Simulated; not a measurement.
# NaLiICl: short molecular dynamics, part 2 of 2

Aim: for NaLiICl, follow short trajectories in a supercell.

DFT PBEsol, scalar-relativistic, plane waves, PAW. The steps go on from the part before.

**4. Dynamics at 2600 K**

34 steps of 1.5 fs with a Langevin thermostat, velocities drawn for 2600 K, at 1.10 times the reference volume.

The input, input.yaml:

```yaml
crystal:
  lattice:
    - [8.447428965, 0.0, 0.0]
    - [0.0, 8.447428965, 0.0]
    - [-4.2237144825, -4.2237144825, 6.4159760219]
  atoms:
    - { symbol: Na, position: [0.5, 0.5, 0.5] }
    - { symbol: Na, position: [0.5, 0.0, 0.5] }
    - { symbol: Na, position: [0.0, 0.5, 0.5] }
    - { symbol: Na, position: [0.0, 0.0, 0.5] }
    - { symbol: Li, position: [0.0, 0.0, 0.0] }
    - { symbol: Li, position: [0.0, 0.5, 0.0] }
    - { symbol: Li, position: [0.5, 0.0, 0.0] }
    - { symbol: Li, position: [0.5, 0.5, 0.0] }
    - { symbol: I, position: [0.25, 0.25, 0.0] }
    - { symbol: I, position: [0.25, 0.75, 0.0] }
    - { symbol: I, position: [0.75, 0.25, 0.0] }
    - { symbol: I, position: [0.75, 0.75, 0.0] }
    - { symbol: Cl, position: [0.25, 0.25, 0.5] }
    - { symbol: Cl, position: [0.25, 0.75, 0.5] }
    - { symbol: Cl, position: [0.75, 0.25, 0.5] }
    - { symbol: Cl, position: [0.75, 0.75, 0.5] }
basis:
  ecutwfc: 420
kpoints:
  mp_grid: { grid: [2, 2, 2], shift: [0.5, 0.5, 0.5] }
hamiltonian:
  xc: pbesol
scf:
  occupations: { method: fermi_dirac, width: 0.2241 }
  lower_state_search: "off"
  convergence: { dr2_threshold: 1.0e-07 }
output:
  forces: true
  stress: true
md:
  timestep: 1.5
  n_steps: 34
  ensemble: nvt_langevin
  temperature: 2600.0
  initial_velocities: maxwell_boltzmann
  seed: 30137
  friction: 0.02
```

On the command line:

```console
dft run input.yaml --threads 4 --pin off --max-ram 5120MiB --backend cpu --events-out ev --progress --plain --runs-dir out
```

Log:

```text
Warning: md: disabling space-group detection — thermal motion breaks the input geometry's symmetry, so no spatial operation reduces the k-mesh or symmetrises the density; time reversal is kept, so that k and −k are solved as one point where they differ and the mesh holds both, and exact exchange and, on two spinor components, a DFT+U term hold to it where the run has them: on two components no moment then forms, and a state that bears one, which a typed moment (crystal.atoms[].spin; refused beside efield: under a hybrid functional) reaches, can lie lower, under hf by electronvolts; crystal.symmetry.detect: false (a key that needs symmetry detection or time reversal refuses this as the deck is read) with time_reversal: false beside it drops time reversal too
Warning: output.stress: scf.convergence.dr2_threshold = 1e-7 eV (the SCF's general default) is looser than the 1.6e-9 eV advised for a printed stress (1e-10 eV for each atom of the cell: 16). What an SCF threshold leaves in a stress goes as its square root, and in the free energy as the threshold itself, and one threshold admits the most on a small cell: of the crystals measured, under no hybrid functional and no lock of the moments, on runs that ended without the residual-converged pass, on stresses that held no estimate of that error, the worst erred by over 100 MPa in a component at 1e-7 eV an atom and by under 5 at 1e-10. Set scf.convergence.dr2_threshold to 1.6e-9 eV or tighter. The threshold is an SCF's pass mark: one that does not reach it within its budget of iterations ends unconverged, or closes short of it on a stop that the run arms, and scf.convergence.dr2_threshold's page says what that costs each kind of run
Warning: RAYON_NUM_THREADS=4 ignored (pool sized by the plan → 4); use --threads N
band count auto-derived: 94 (N_el = 144.0; filled up to band 72; 88 by the electrons, moments and atoms)
Engine: dft, aarch64-unknown-linux-gnu
Pseudopotentials: kind: paw
Pseudopotential: Na, paw, valence charge 9, recommended cutoff 420 eV (normal), Na.paw
Pseudopotential: Li, paw, valence charge 3, recommended cutoff 420 eV (normal), Li.paw
Pseudopotential: I, paw, valence charge 17, recommended cutoff 420 eV (normal), I.paw
Pseudopotential: Cl, paw, valence charge 7, recommended cutoff 420 eV (normal), Cl.paw
Functional definition: PBEsol
  exchange = pbesol_x
  correlation = pbesol_c
Crystal: 16 atoms, lattice volume = 457.838 Å³
Basis set: ecut = 420 eV, 8981 PW (Γ), exchange–correlation on 120×120×120 points (8 copies of the dense FFT grid, shifted against one another)
Bands: 94, of which v1, the nominal top of the filled ones, is band 72 counted from 1 (71 counted from 0)
Symmetry: 1 space group operations
k-points: 4 of 8 (time reversal used)
Non-local potential: Na, projectors of the file, l = 0: 3, l = 1: 2, l = 2: 1
Non-local potential: Li, projectors of the file, l = 0: 3, l = 1: 2, l = 2: 1
Non-local potential: I, projectors of the file, l = 0: 2, l = 1: 2, l = 2: 2, l = 3: 2
Non-local potential: Cl, projectors of the file, l = 0: 2, l = 1: 2, l = 2: 2
PAW form: soft (Blöchl's): semilocal exchange-correlation on the pseudo side does not see the compensation charge
PAW frozen core: Na, regenerated for the run's functional, and the local potential with it (the file was generated under x = pbe(κ = 0.804, μ = 0.2195149727645171), c = pbe(β = 0.06672455060314922))
PAW frozen core: I, regenerated for the run's functional, and the local potential with it (the file was generated under x = pbe(κ = 0.804, μ = 0.2195149727645171), c = pbe(β = 0.06672455060314922))
PAW frozen core: Cl, regenerated for the run's functional, and the local potential with it (the file was generated under x = pbe(κ = 0.804, μ = 0.2195149727645171), c = pbe(β = 0.06672455060314922))
PAW one-centre angular grid: Na, 110 points (default); XC on 64 Gauss nodes
PAW one-centre angular grid: Li, 110 points (default); XC on 64 Gauss nodes
PAW one-centre angular grid: I, 590 points (default); XC on 64 Gauss nodes
PAW one-centre angular grid: Cl, 110 points (default); XC on 64 Gauss nodes
Initial density: superposition of atomic densities (neutral atoms: chi_scale 0, normalization atom), corrected by the library's trained network
Initial wavefunctions: pseudopotential atomic-orbital guess
Functional: x = pbesol(κ = 0.804, μ = 0.12345679012345678), c = pbesol(β = 0.046)
SCF iter   1: F=—  HF=-40710.771052 eV  |F-HF|=—  |Δ(HF+E_count)|=         —  Δρ=2.89e-3  dr2=5.08e-2  ethr=1.77e-3  ⟨swp⟩=11.5  Hψ=1947  notcnv=0
preconditioner: auto → Resta (q_TF=auto, 2.250 Å⁻¹)  ε∞=2.7  [insulator: Δε(μ)=4.738 eV  Ē_g=10.616 eV  σ=0.224 eV  W_gap=1.00  n_scr=88 (ndim 8)  ℏωp=13.9 eV  f_vac=0.040  D(μ)=0.00/eV (n_scr^D=0)  ε∞_Penn≈2.7]
SCF iter   2: F=—  HF=-40710.754484 eV  |F-HF|=—  |Δ(HF+E_count)|=   1.66e-2  Δρ=1.08e-3  dr2=6.60e-3  ethr=3.53e-5  ⟨swp⟩=2.0  Hψ=607  notcnv=0
SCF iter   3: F=—  HF=-40710.753928 eV  |F-HF|=—  |Δ(HF+E_count)|=   5.56e-4  Δρ=3.39e-4  dr2=5.80e-4  ethr=4.58e-6  ⟨swp⟩=2.0  Hψ=648  notcnv=0
SCF iter   4: F=—  HF=-40710.754208 eV  |F-HF|=—  |Δ(HF+E_count)|=   2.80e-4  Δρ=7.18e-5  dr2=3.23e-5  ethr=4.03e-7  ⟨swp⟩=2.0  Hψ=471  notcnv=0
SCF iter   5: F=—  HF=-40710.754524 eV  |F-HF|=—  |Δ(HF+E_count)|=   3.16e-4  Δρ=2.14e-5  dr2=1.80e-6  ethr=2.25e-8  ⟨swp⟩=2.0  Hψ=633  notcnv=0
SCF iter   6: F=-40710.754527 eV  HF=-40710.754527 eV  |F-HF|=1.52e-7  |Δ(HF+E_count)|=   2.47e-6  Δρ=4.39e-6  dr2=8.66e-8  ethr=6.94e-11  ⟨swp⟩=3.0  Hψ=1541  notcnv=0
SCF 1 converged in 6 iterations: F = -40710.754527 eV  dr2 = 8.66e-8
md step     0: t =     0.00 fs  T =  2437.5 K  F+E_penalty+E_count = -40710.75452711 eV  E_kin = 5.041140 eV  P_inst = -1.2531 GPa  (6 SCF iters)
Initial density: handed on by an earlier stage of this run
Initial wavefunctions: those handed on with the density
iter 1 solved again at ethr=8.37e-6 eV; its pass at ethr=3.10e-3 eV (dr2=1.21e-2 eV) is discarded
SCF iter   1: F=—  HF=-40710.751852 eV  |F-HF|=—  |Δ(HF+E_count)|=         —  Δρ=2.03e-3  dr2=1.37e-2  ethr=8.37e-6  ⟨swp⟩=3.0  Hψ=1938  notcnv=0
preconditioner: auto → Resta (q_TF=auto, 2.250 Å⁻¹)  ε∞=2.7  [insulator: Δε(μ)=4.758 eV  Ē_g=10.658 eV  σ=0.224 eV  W_gap=1.00  n_scr=88 (ndim 8)  ℏωp=13.9 eV  f_vac=0.032  D(μ)=0.00/eV (n_scr^D=0)  ε∞_Penn≈2.7]
SCF iter   2: F=—  HF=-40710.748993 eV  |F-HF|=—  |Δ(HF+E_count)|=   2.86e-3  Δρ=1.05e-3  dr2=3.75e-3  ethr=8.37e-6  ⟨swp⟩=2.0  Hψ=384  notcnv=0
SCF iter   3: F=—  HF=-40710.748235 eV  |F-HF|=—  |Δ(HF+E_count)|=   7.58e-4  Δρ=1.00e-4  dr2=4.77e-5  ethr=2.61e-6  ⟨swp⟩=2.8  Hψ=575  notcnv=0
SCF iter   4: F=—  HF=-40710.748519 eV  |F-HF|=—  |Δ(HF+E_count)|=   2.84e-4  Δρ=3.00e-5  dr2=5.27e-6  ethr=3.31e-8  ⟨swp⟩=2.0  Hψ=632  notcnv=0
SCF iter   5: F=—  HF=-40710.748521 eV  |F-HF|=—  |Δ(HF+E_count)|=   1.89e-6  Δρ=8.35e-6  dr2=4.79e-7  ethr=3.66e-9  ⟨swp⟩=2.0  Hψ=636  notcnv=0
SCF iter   6: F=-40710.748521 eV  HF=-40710.748521 eV  |F-HF|=1.69e-8  |Δ(HF+E_count)|=   2.08e-7  Δρ=2.21e-6  dr2=3.25e-8  ethr=6.94e-11  ⟨swp⟩=4.8  Hψ=1239  notcnv=0
SCF 2 converged in 6 iterations: F = -40710.748521 eV  dr2 = 3.25e-8
md step     1: t =     1.50 fs  T =  2168.0 K  F+E_penalty+E_count = -40710.74852130 eV  E_kin = 4.483803 eV  P_inst = -1.3751 GPa  (6 SCF iters)
iter 1 solved again at ethr=7.72e-6 eV; its pass at ethr=3.10e-3 eV (dr2=1.11e-2 eV) is discarded
SCF iter   1: F=—  HF=-40710.734233 eV  |F-HF|=—  |Δ(HF+E_count)|=         —  Δρ=1.88e-3  dr2=1.25e-2  ethr=7.72e-6  ⟨swp⟩=3.0  Hψ=1941  notcnv=0
preconditioner: auto → Resta (q_TF=auto, 2.250 Å⁻¹)  ε∞=2.7  [insulator: Δε(μ)=4.741 eV  Ē_g=10.658 eV  σ=0.224 eV  W_gap=1.00  n_scr=88 (ndim 8)  ℏωp=13.9 eV  f_vac=0.032  D(μ)=0.00/eV (n_scr^D=0)  ε∞_Penn≈2.7]
SCF iter   2: F=—  HF=-40710.731782 eV  |F-HF|=—  |Δ(HF+E_count)|=   2.45e-3  Δρ=9.64e-4  dr2=3.32e-3  ethr=7.72e-6  ⟨swp⟩=2.0  Hψ=380  notcnv=0
SCF iter   3: F=—  HF=-40710.731211 eV  |F-HF|=—  |Δ(HF+E_count)|=   5.71e-4  Δρ=1.00e-4  dr2=4.99e-5  ethr=2.30e-6  ⟨swp⟩=2.0  Hψ=636  notcnv=0
SCF iter   4: F=—  HF=-40710.731452 eV  |F-HF|=—  |Δ(HF+E_count)|=   2.41e-4  Δρ=3.02e-5  dr2=5.41e-6  ethr=3.47e-8  ⟨swp⟩=2.0  Hψ=632  notcnv=0
SCF iter   5: F=—  HF=-40710.731454 eV  |F-HF|=—  |Δ(HF+E_count)|=   2.05e-6  Δρ=8.43e-6  dr2=4.97e-7  ethr=3.76e-9  ⟨swp⟩=2.0  Hψ=636  notcnv=0
SCF iter   6: F=-40710.731454 eV  HF=-40710.731454 eV  |F-HF|=1.78e-8  |Δ(HF+E_count)|=   2.01e-7  Δρ=2.28e-6  dr2=3.72e-8  ethr=6.94e-11  ⟨swp⟩=4.8  Hψ=1252  notcnv=0
SCF 3 converged in 6 iterations: F = -40710.731454 eV  dr2 = 3.72e-8
md step     2: t =     3.00 fs  T =  2063.7 K  F+E_penalty+E_count = -40710.73145407 eV  E_kin = 4.268161 eV  P_inst = -1.4023 GPa  (6 SCF iters)
[... from here on, the SCF cycles and remarks between the steps are left out ...]
md step     3: t =     4.50 fs  T =  1934.6 K  F+E_penalty+E_count = -40710.70565000 eV  E_kin = 4.001134 eV  P_inst = -1.4297 GPa  (6 SCF iters)
md step     4: t =     6.00 fs  T =  2035.8 K  F+E_penalty+E_count = -40710.67264105 eV  E_kin = 4.210401 eV  P_inst = -1.3357 GPa  (6 SCF iters)
md step     5: t =     7.50 fs  T =  2264.3 K  F+E_penalty+E_count = -40710.62948521 eV  E_kin = 4.683012 eV  P_inst = -1.1661 GPa  (5 SCF iters)
md step     6: t =     9.00 fs  T =  1946.7 K  F+E_penalty+E_count = -40710.57691836 eV  E_kin = 4.026152 eV  P_inst = -1.2474 GPa  (5 SCF iters)
md step     7: t =    10.50 fs  T =  1986.3 K  F+E_penalty+E_count = -40710.51760654 eV  E_kin = 4.107943 eV  P_inst = -1.1446 GPa  (5 SCF iters)
md step     8: t =    12.00 fs  T =  1825.4 K  F+E_penalty+E_count = -40710.45808013 eV  E_kin = 3.775128 eV  P_inst = -1.1342 GPa  (5 SCF iters)
md step     9: t =    13.50 fs  T =  1892.0 K  F+E_penalty+E_count = -40710.40044451 eV  E_kin = 3.912901 eV  P_inst = -1.0144 GPa  (5 SCF iters)
md step    10: t =    15.00 fs  T =  2097.4 K  F+E_penalty+E_count = -40710.33998272 eV  E_kin = 4.337699 eV  P_inst = -0.8207 GPa  (6 SCF iters)
md step    11: t =    16.50 fs  T =  2119.7 K  F+E_penalty+E_count = -40710.27622456 eV  E_kin = 4.383966 eV  P_inst = -0.7110 GPa  (5 SCF iters)
md step    12: t =    18.00 fs  T =  2326.1 K  F+E_penalty+E_count = -40710.20977145 eV  E_kin = 4.810666 eV  P_inst = -0.5104 GPa  (5 SCF iters)
md step    13: t =    19.50 fs  T =  2302.1 K  F+E_penalty+E_count = -40710.14135351 eV  E_kin = 4.761160 eV  P_inst = -0.4210 GPa  (5 SCF iters)
md step    14: t =    21.00 fs  T =  2391.4 K  F+E_penalty+E_count = -40710.07035958 eV  E_kin = 4.945890 eV  P_inst = -0.2765 GPa  (5 SCF iters)
md step    15: t =    22.50 fs  T =  2127.8 K  F+E_penalty+E_count = -40710.00177194 eV  E_kin = 4.400599 eV  P_inst = -0.3073 GPa  (5 SCF iters)
md step    16: t =    24.00 fs  T =  1998.3 K  F+E_penalty+E_count = -40709.93902657 eV  E_kin = 4.132703 eV  P_inst = -0.2825 GPa  (5 SCF iters)
md step    17: t =    25.50 fs  T =  1915.6 K  F+E_penalty+E_count = -40709.87771121 eV  E_kin = 3.961697 eV  P_inst = -0.2347 GPa  (5 SCF iters)
md step    18: t =    27.00 fs  T =  1974.9 K  F+E_penalty+E_count = -40709.81424284 eV  E_kin = 4.084420 eV  P_inst = -0.1153 GPa  (5 SCF iters)
md step    19: t =    28.50 fs  T =  1995.5 K  F+E_penalty+E_count = -40709.75426610 eV  E_kin = 4.127032 eV  P_inst = -0.0199 GPa  (5 SCF iters)
md step    20: t =    30.00 fs  T =  1850.9 K  F+E_penalty+E_count = -40709.69543209 eV  E_kin = 3.827939 eV  P_inst = -0.0119 GPa  (6 SCF iters)
md step    21: t =    31.50 fs  T =  1909.3 K  F+E_penalty+E_count = -40709.62420849 eV  E_kin = 3.948731 eV  P_inst = 0.1039 GPa  (5 SCF iters)
md step    22: t =    33.00 fs  T =  2032.2 K  F+E_penalty+E_count = -40709.54488808 eV  E_kin = 4.202911 eV  P_inst = 0.2553 GPa  (5 SCF iters)
md step    23: t =    34.50 fs  T =  2012.2 K  F+E_penalty+E_count = -40709.46597841 eV  E_kin = 4.161599 eV  P_inst = 0.3274 GPa  (5 SCF iters)
md step    24: t =    36.00 fs  T =  2084.7 K  F+E_penalty+E_count = -40709.38699758 eV  E_kin = 4.311517 eV  P_inst = 0.4415 GPa  (5 SCF iters)
md step    25: t =    37.50 fs  T =  2361.6 K  F+E_penalty+E_count = -40709.30493380 eV  E_kin = 4.884189 eV  P_inst = 0.6561 GPa  (5 SCF iters)
md step    26: t =    39.00 fs  T =  2477.8 K  F+E_penalty+E_count = -40709.21099244 eV  E_kin = 5.124559 eV  P_inst = 0.8010 GPa  (5 SCF iters)
md step    27: t =    40.50 fs  T =  2123.8 K  F+E_penalty+E_count = -40709.11961947 eV  E_kin = 4.392341 eV  P_inst = 0.7091 GPa  (5 SCF iters)
md step    28: t =    42.00 fs  T =  2224.4 K  F+E_penalty+E_count = -40709.03087042 eV  E_kin = 4.600354 eV  P_inst = 0.8329 GPa  (5 SCF iters)
md step    29: t =    43.50 fs  T =  2101.7 K  F+E_penalty+E_count = -40708.93813457 eV  E_kin = 4.346628 eV  P_inst = 0.8596 GPa  (5 SCF iters)
md step    30: t =    45.00 fs  T =  2107.4 K  F+E_penalty+E_count = -40708.85041870 eV  E_kin = 4.358419 eV  P_inst = 0.9498 GPa  (6 SCF iters)
md step    31: t =    46.50 fs  T =  2059.8 K  F+E_penalty+E_count = -40708.76022150 eV  E_kin = 4.259917 eV  P_inst = 1.0150 GPa  (5 SCF iters)
md step    32: t =    48.00 fs  T =  2294.4 K  F+E_penalty+E_count = -40708.66431581 eV  E_kin = 4.745138 eV  P_inst = 1.2287 GPa  (5 SCF iters)
md step    33: t =    49.50 fs  T =  2329.9 K  F+E_penalty+E_count = -40708.56979253 eV  E_kin = 4.818571 eV  P_inst = 1.3618 GPa  (5 SCF iters)
iter 1 solved again at ethr=1.20e-5 eV; its pass at ethr=3.10e-3 eV (dr2=1.73e-2 eV) is discarded
SCF iter   1: F=—  HF=-40708.474561 eV  |F-HF|=—  |Δ(HF+E_count)|=         —  Δρ=2.37e-3  dr2=2.04e-2  ethr=1.20e-5  ⟨swp⟩=3.0  Hψ=1838  notcnv=0
preconditioner: auto → Resta (q_TF=auto, 2.250 Å⁻¹)  ε∞=2.7  [insulator: Δε(μ)=3.780 eV  Ē_g=10.666 eV  σ=0.224 eV  W_gap=1.00  n_scr=88 (ndim 8)  ℏωp=13.9 eV  f_vac=0.099  D(μ)=0.00/eV (n_scr^D=0)  ε∞_Penn≈2.7]
SCF iter   2: F=—  HF=-40708.469734 eV  |F-HF|=—  |Δ(HF+E_count)|=   4.83e-3  Δρ=1.18e-3  dr2=4.74e-3  ethr=1.20e-5  ⟨swp⟩=3.0  Hψ=563  notcnv=0
SCF iter   3: F=—  HF=-40708.468493 eV  |F-HF|=—  |Δ(HF+E_count)|=   1.24e-3  Δρ=1.56e-4  dr2=1.28e-4  ethr=3.29e-6  ⟨swp⟩=2.8  Hψ=628  notcnv=0
SCF iter   4: F=—  HF=-40708.468475 eV  |F-HF|=—  |Δ(HF+E_count)|=   1.81e-5  Δρ=4.21e-5  dr2=9.49e-6  ethr=8.90e-8  ⟨swp⟩=2.0  Hψ=622  notcnv=0
SCF iter   5: F=—  HF=-40708.468738 eV  |F-HF|=—  |Δ(HF+E_count)|=   2.63e-4  Δρ=1.13e-5  dr2=7.53e-7  ethr=6.59e-9  ⟨swp⟩=2.0  Hψ=642  notcnv=0
SCF iter   6: F=-40708.468738 eV  HF=-40708.468738 eV  |F-HF|=5.32e-8  |Δ(HF+E_count)|=   3.77e-7  Δρ=2.55e-6  dr2=4.80e-8  ethr=6.94e-11  ⟨swp⟩=5.0  Hψ=1216  notcnv=0
SCF 35 converged in 6 iterations: F = -40708.468738 eV  dr2 = 4.80e-8
md step    34: t =    51.00 fs  T =  2437.7 K  F+E_penalty+E_count = -40708.46873829 eV  E_kin = 5.041581 eV  P_inst = 1.5391 GPa  (6 SCF iters)
SCF converged after 6 iterations
Free energy (F): -40708.468738 eV
Harris-Foulkes:  -40708.468738 eV  (|F-HF|=5.32e-8)
Internal energy: -40708.466918 eV  (E = F + TS)
E sigma→0 (E₀):  -40708.467828 eV
Entropy (-TS):   -0.001821 eV (-0.114 meV/atom)
Fermi energy:    3.979450 eV
--- Per-component energies (eV) ---
  E_band       = -3007.324386
  E_kinetic    = 1971.913211
  E_local      = -16260.301008  (includes V_loc(G=0)·N_el)
  E_nonlocal   = 94.553630
  E_hartree    = 7152.775313
  E_xc         = -1128.968883
  E_vxc        = -1253.385958  (∫ρ·V_xc dr)
  E_paw        = -22609.037531  (= ΣΔE_a)
  E_vpaw       = -1865.653791  (= ΣTr[D̂ρ^β])
  E_aug_tail   = 0.000339  (compensation charges beyond the density's cutoff)
  E_ewald      = -9931.583060
  E_core_change = 2.181072  (= ΣΔE_core)
  E_smearing   = -0.001821  (= −TS)
  E_closure    = -0.000000  (closes the sum)
  Σ components = -40708.468738   (vs F -40708.468738, Δ=0.00e0)
--- Forces (eV/Å), atoms counted from 1 ---
  atom   1  Na    -0.21088840     0.73037017    -0.91382264
  atom   2  Na    -1.48637111    -2.08571530    -0.14539386
  atom   3  Na     0.66395242     0.77953891     0.05052169
  atom   4  Na    -0.38634675    -0.52906067    -0.19187941
  atom   5  Li     0.01824763     0.30881306    -1.01658280
  atom   6  Li     0.50484967    -0.35568100     0.13688174
  atom   7  Li    -0.19951083    -0.02654568    -0.56700569
  atom   8  Li    -0.20517779    -0.12819231     0.25300862
  atom   9  I      0.04378555    -0.04769093     0.92347957
  atom  10  I     -0.11584010     0.04114605     0.06851363
  atom  11  I      0.04809429     0.20163194    -0.13014246
  atom  12  I     -0.18409754     0.06436354     0.92027239
  atom  13  Cl     1.05381601     0.56409531     0.59146718
  atom  14  Cl    -0.20238172     0.12547083     0.02886495
  atom  15  Cl     1.03861886     0.95798745     0.29099636
  atom  16  Cl    -0.38066983    -0.60053121    -0.29920650
  max |Σ_I F_I| component: 8.03e-5 eV/Å
--- Stress (GPa, compression-positive) ---
        0.466033       1.371771       0.249156
        1.371771       0.061135      -0.102910
        0.249156      -0.102910       0.561687
  P = ⅓ Tr σ = 0.3630 GPa (3.630 kbar)
--- MD trajectory: 34 steps, t = 0.0 → 51.0 fs ---
  final state: T = 2437.7 K   F+E_penalty+E_count = -40708.46873829 eV   E_kin = 5.041581 eV
```

Wall time 2.8 min (4 threads of an Arm CPU, shared host); peak memory 1.2 GiB.

**5. The trajectory in numbers**

Step by step (energy changes from step 0; pressure with its kinetic part):

```csv
time (fs),T (K),potential (meV/atom),pressure (GPa)
0.0,2438,0.0,-1.3
1.5,2168,0.4,-1.4
3.0,2064,1.4,-1.4
4.5,1935,3.1,-1.4
6.0,2036,5.1,-1.3
7.5,2264,7.8,-1.2
9.0,1947,11.1,-1.2
10.5,1986,14.8,-1.1
12.0,1825,18.5,-1.1
13.5,1892,22.1,-1.0
15.0,2097,25.9,-0.8
16.5,2120,29.9,-0.7
18.0,2326,34.0,-0.5
19.5,2302,38.3,-0.4
21.0,2391,42.8,-0.3
22.5,2128,47.0,-0.3
24.0,1998,51.0,-0.3
25.5,1916,54.8,-0.2
27.0,1975,58.8,-0.1
28.5,1996,62.5,0.0
30.0,1851,66.2,0.0
31.5,1909,70.6,0.1
33.0,2032,75.6,0.3
34.5,2012,80.5,0.3
36.0,2085,85.5,0.4
37.5,2362,90.6,0.7
39.0,2478,96.5,0.8
40.5,2124,102.2,0.7
42.0,2224,107.7,0.8
43.5,2102,113.5,0.9
45.0,2107,119.0,0.9
46.5,2060,124.6,1.0
48.0,2294,130.6,1.2
49.5,2330,136.5,1.4
51.0,2438,142.9,1.5
```

Frames as positions (Å) and forces (eV/Å):

```xyz
16
Lattice="8.447 0.000 0.000 0.000 8.447 0.000 -4.224 -4.224 6.416" Properties=species:S:1:pos:R:3:forces:R:3 pbc="T T T" time_fs=34.5 T_K=2012
Na    2.061    1.829    3.577   -0.177    0.377   -0.822
Na    2.237   -1.598    3.086   -0.162   -0.645    0.144
Na   -2.554    2.084    3.214    0.391    0.395    0.071
Na   -2.302   -2.057    3.287    0.058   -0.027   -0.495
Li    0.417    0.320    0.428   -0.379   -0.170   -0.001
Li   -0.548    4.378    0.051    0.595   -0.341    0.137
Li    4.306    0.422   -0.242   -0.060   -0.484   -0.369
Li    4.049    4.563   -0.214    0.088   -0.219    0.026
I     2.264    2.134   -0.305   -0.019    0.262    0.849
I     2.080    6.358    0.051   -0.265    0.149    0.028
I     6.310    2.155    0.044    0.189    0.078   -0.111
I     6.316    6.342   -0.090   -0.370    0.386    0.688
Cl   -0.507   -0.207    3.074    0.860    0.380   -0.149
Cl    0.002    3.663    3.337   -0.064    0.169    0.046
Cl    4.198    0.065    3.283   -0.248    0.217    0.074
Cl    4.360    4.632    3.396   -0.436   -0.528   -0.116
16
Lattice="8.447 0.000 0.000 0.000 8.447 0.000 -4.224 -4.224 6.416" Properties=species:S:1:pos:R:3:forces:R:3 pbc="T T T" time_fs=51.0 T_K=2438
Na    2.130    1.791    3.581   -0.211    0.730   -0.914
Na    2.353   -1.192    3.054   -1.486   -2.086   -0.145
Na   -2.854    2.170    3.243    0.664    0.780    0.051
Na   -2.300   -1.957    3.188   -0.386   -0.529   -0.192
Li    0.282    0.457    0.998    0.018    0.309   -1.017
Li   -0.448    4.445    0.040    0.505   -0.356    0.137
Li    4.369    0.041   -0.357   -0.200   -0.027   -0.567
Li    4.221    4.439   -0.186   -0.205   -0.128    0.253
I     2.318    2.169   -0.378    0.044   -0.048    0.923
I     2.086    6.359    0.049   -0.116    0.041    0.069
I     6.331    2.133    0.099    0.048    0.202   -0.130
I     6.290    6.374   -0.154   -0.184    0.064    0.920
Cl   -0.591   -0.313    2.767    1.054    0.564    0.591
Cl    0.115    3.523    3.443   -0.202    0.125    0.029
Cl    4.164    0.106    3.318    1.039    0.958    0.291
Cl    4.319    4.799    3.445   -0.381   -0.601   -0.299
```

Pair distribution functions g(r) over the second half, up to half the cell's height:

```
r (Å)  Cl-Li  Cl-Na  I-Li  I-Na
 2.05    0.0    0.0   0.0   0.0
 2.15    0.6    0.0   0.0   0.0
 2.25    0.2    1.0   0.0   0.0
 2.35    0.2    0.7   0.0   0.0
 2.45    0.4    3.4   0.6   0.0
 2.55    0.2    5.2   2.7   0.0
 2.65    0.4    4.1   6.3   0.0
 2.75    0.8    5.0   5.3   2.7
 2.85    1.1    2.8   5.0   3.0
 2.95    0.9    4.4   4.8   0.1
 3.05    0.8    3.7   2.3   1.1
 3.15    2.7    3.7   4.2   2.2
```

**6. Results**

The summary covers parts 1 to 2.

| quantity | value |
| --- | --- |
| mean temperature, second half (2600 K run) | 2127 K, spread 181 K |
| mean pressure, second half (2600 K run) | 0.6 GPa |
| mean potential energy above the perfect cell (2600 K run) | 125 meV/atom |
| mean square move, first to last frame (2600 K run) | Cl 0.42, I 0.07, Li 0.40, Na 0.40 Å² |

What this shows: Over the second half of the 2600 K run the temperature averages 2127 K, with a standard deviation of 181 K. Among the stored frames no atom gets farther than 1.1 Å from its first place (drift of the whole removed), against a shortest distance of 2.99 Å, so within this short run the atoms stay near their sites. The trajectories are far too short for converged averages. Spin-orbit coupling is left out, which matters for the bands of I.
